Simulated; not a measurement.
# NbN (triplet): correlated methods under varied settings

Aim: run NbN (triplet) at one geometry under a spread of methods and options, and see what each costs and gives.

Method: the settings change from run to run; program: unnamed code, Gaussian basis.

23 further runs of the same task are left out: 9 for a known fault of the program, 5 that didn't finish, 9 set aside as unsound or not needed.

### Step 1. The geometry

The geometry is a PBE0/def2-TZVP stationary point (not a proven minimum). No spin-orbit coupling is included. Elements past krypton take def2 core potentials.

2 atoms, charge 0, spin multiplicity 3.

Atoms are counted from 1 here; the program's logs count them from 0.

Bond lengths: Nb1–N2 1.645 Å.

### Step 2. BCCD(T) on UHF/def2-SVP

in.yaml reads:

```yaml
crystal:
  periodic: [false, false, false]
  atoms:
    - {symbol: Nb, position_ang: [0.000000, 0.000000, 0.000000]}
    - {symbol: N, position_ang: [0.000000, 0.000000, 1.644600]}
basis:
  gaussian: {orbitals: def2-SVP}
magnetization: {spin_polarized: true, initial_magnetization: 2}
correlation: {method: bccd_t, electrons: outside_noble_gas}
scf: {lower_state_search: off}
output: {forces: true}
```

Launch:

```bash
> dft run in.yaml --threads 1 --pin off --events-out ev --progress --plain --max-ram 2393MiB
```

What it wrote, shortened:

```text
Functional definition: HF
  name "HF"
  cite "Fock, Z. Phys. 61, 126 (1930) doi:10.1007/BF01340294"
  parent pbe
[...]
469 factors; integrals over basis functions are off by at most 1.0e-3 eV
[...]
mean field -3011.95596723 eV, -110.6873402188 hartree, gradient 2.0e-6 eV, S^2 2.460818; 0 other end points of the search recorded, 0 dependent functions left out
5 core orbitals not correlated: weight in the atoms' cores, before any rotation towards them, 0.961 or more for the frozen orbitals, at most 0.030 for the correlated occupied ones
reference -3011.95596723 eV, -110.6873402188 hartree; 6, 4 occupied and 34, 36 virtual orbitals, 469 factors
second order -7.46852858 eV of doubles, -0.00000000 eV of singles
cycle   1  -6.68659457 eV  change    7.8e-1 eV  update   1.7e-1
[...]
cycle  19  -7.51104994 eV  change    4.4e-7 eV  update   4.5e-7
perturbative correction -0.60062135 eV, -0.0220724277 hartree
[...]
Total energy: -3020.06763853 eV, -110.9854386407 hartree
Atom 0 at     0.000000     0.000000     0.000000 Å, force     0.000000     0.000000    -1.721647 eV/Å
Atom 1 at     0.000000     0.000000     1.644600 Å, force    -0.000000    -0.000000     1.721647 eV/Å
Dipole moment:     0.000000    -0.000000    -0.656520 e Å
Checks for a lower state left out: starts, cluster_reference, orbital_swaps, neighbouring_geometries, increment
```

Run time: 14 s. Hardware: 1 thread of Intel Xeon at 2.50GHz, shared host.

From the report: ⟨S²⟩ of the determinant 2.461 (pure triplet: 2.00); correlation -8.1117 eV; largest double amplitude 0.08.

### Step 3. MP2 on UHF/def2-mTZVP

in.yaml reads:

```yaml
crystal:
  periodic: [false, false, false]
  atoms:
    - {symbol: Nb, position_ang: [0.000000, 0.000000, 0.000000]}
    - {symbol: N, position_ang: [0.000000, 0.000000, 1.644600]}
basis:
  gaussian: {orbitals: def2-mTZVP}
magnetization: {spin_polarized: true, initial_magnetization: 2}
hamiltonian: {pseudopotentials: {relativity: none}}
correlation: {method: mp2, electrons: outside_noble_gas}
```

Launched as before.

What it wrote, shortened:

```text
Functional definition: HF
  name "HF"
  cite "Fock, Z. Phys. 61, 126 (1930) doi:10.1007/BF01340294"
  parent pbe
[...]
533 factors; integrals over basis functions are off by at most 5.0e-4 eV
[...]
mean field -3013.68900386 eV, -110.7510281400 hartree, gradient 2.4e-6 eV, S^2 2.530474; 22 other end points of the search recorded, 0 dependent functions left out
5 core orbitals not correlated: weight in the atoms' cores, before any rotation towards them, 0.958 or more for the frozen orbitals, at most 0.033 for the correlated occupied ones
reference -3013.68900386 eV, -110.7510281400 hartree; 6, 4 occupied and 41, 43 virtual orbitals, 533 factors
second order -7.11349711 eV of doubles, -0.00000000 eV of singles
Total energy: -3020.80250097 eV, -111.0124443372 hartree
```

Run time: 22 s. Hardware: 1 thread of Intel Xeon at 2.50GHz, shared host.

From the report: ⟨S²⟩ of the determinant 2.530 (pure triplet: 2.00). The determinant is far from a pure spin state, so its energy mixes those of several spin states (harmless only where they are near-degenerate, as at dissociation).

### Step 4. NEVPT2(2,8)/def2-SVP

in.yaml reads:

```yaml
crystal:
  periodic: [false, false, false]
  atoms:
    - {symbol: Nb, position_ang: [0.000000, 0.000000, 0.000000]}
    - {symbol: N, position_ang: [0.000000, 0.000000, 1.644600]}
basis:
  gaussian: {orbitals: def2-SVP}
magnetization: {spin_polarized: false, initial_magnetization: 2}
correlation: {method: sc_nevpt2, electrons: outside_noble_gas, active_space: {window: {electrons: 2, orbitals: 8}}}
accuracy: high
```

The command is unchanged.

What it wrote, shortened:

```text
Functional definition: HF
  name "HF"
  cite "Fock, Z. Phys. 61, 126 (1930) doi:10.1007/BF01340294"
  parent pbe
[...]
891 factors; integrals over basis functions are off by at most 3.4e-9 eV
[...]
mean field -3011.57867473 eV, -110.6734749750 hartree, gradient 2.8e-8 eV, S^2 2.000000; 8 other end points of the search recorded, 0 dependent functions left out
reference -3011.57867473 eV, -110.6734749750 hartree; 11, 9 occupied and 34, 36 virtual orbitals, 891 factors
state -3011.67071076 eV, -110.6768572368 hartree
state -3011.67071076 eV, -110.6768572368 hartree; corrected -3020.25554924 eV, -110.9923442318 hartree
Total energy: -3020.25554924 eV, -110.9923442318 hartree
```

Wall time 39 s (1 thread of Intel Xeon at 2.50GHz, shared host).

From the report: 24 determinants; active occupations 1.00, 1.00, 0.00, 0.00, 0.00, 0.00, 0.00, 0.00.

### Step 5. The runs in one table

```
                  level         correlated  functions  energy (eV)  time
BCCD(T) on UHF/def2-SVP  outside noble gas         45   -3020.0676  14 s
  MP2 on UHF/def2-mTZVP  outside noble gas         52   -3020.8025  22 s
   NEVPT2(2,8)/def2-SVP  outside noble gas         45   -3020.2555  39 s
```

### Step 6. Summary of results

```
quantity                          value
    runs                              3
quickest  BCCD(T) on UHF/def2-SVP, 14 s
 slowest     NEVPT2(2,8)/def2-SVP, 39 s
```

**Reading.** Total energies in different bases, with other cores or another treatment of relativity can't be set against each other. NEVPT2(2,8)/def2-SVP took 3 times as long as BCCD(T) on UHF/def2-SVP; the jobs differ in more than the method.
